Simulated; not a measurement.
# CuSn (Sorosite) (P6_3/mmc): equation of state

How stiff is CuSn (Sorosite) in PBEsol, and what volume does it want? The cell is scaled to several volumes.

Program: an electronic-structure code. These are calculated values, not measurements. Logs are shortened: lines on timing, memory, paths and dates and some standing lists are left out, and cuts for length are marked.

## Step 1: Starting point

The structure is hexagonal, space group P6_3/mmc (No. 194). Conventional cell: a = 4.190 Å, b = 4.190 Å, c = 5.086 Å, α = 90.00°, β = 90.00°, γ = 120.00°. Sn (site symmetry -6m2) has 6 Cu at 2.73 Å as nearest neighbours. Cu (site symmetry -3m) has 2 Cu at 2.54 Å and 6 Sn at 2.73 Å as nearest neighbours.

## Step 2: Equation of state, PBEsol

Potentials or basis: all-electron LAPW, scalar-relativistic.

This step only gathers the single runs of the series.

What came out:

- Equilibrium volume: 18.30 Å³/atom
- Bulk modulus at fixed shape and positions: 92 GPa
- Pressure derivative of the bulk modulus: 5.2

Energy against volume, from the lowest point:
```csv
volume (Å³/atom),energy (meV/atom)
18.172,0.00
18.559,0.78
18.945,5.87
19.332,14.75
19.719,26.97
20.105,42.08
20.492,59.74
```

Caveat: the cell was scaled at fixed shape and fractional positions, which overstates the stiffness of a crystal with free parameters, most of all of layers and chains.

Run time: the PBEsol equation of state behind this (4 atoms in its input) needed 83 s of wall time on 2 threads of Arm Neoverse V2. The host was shared with other jobs. The program was a development build.
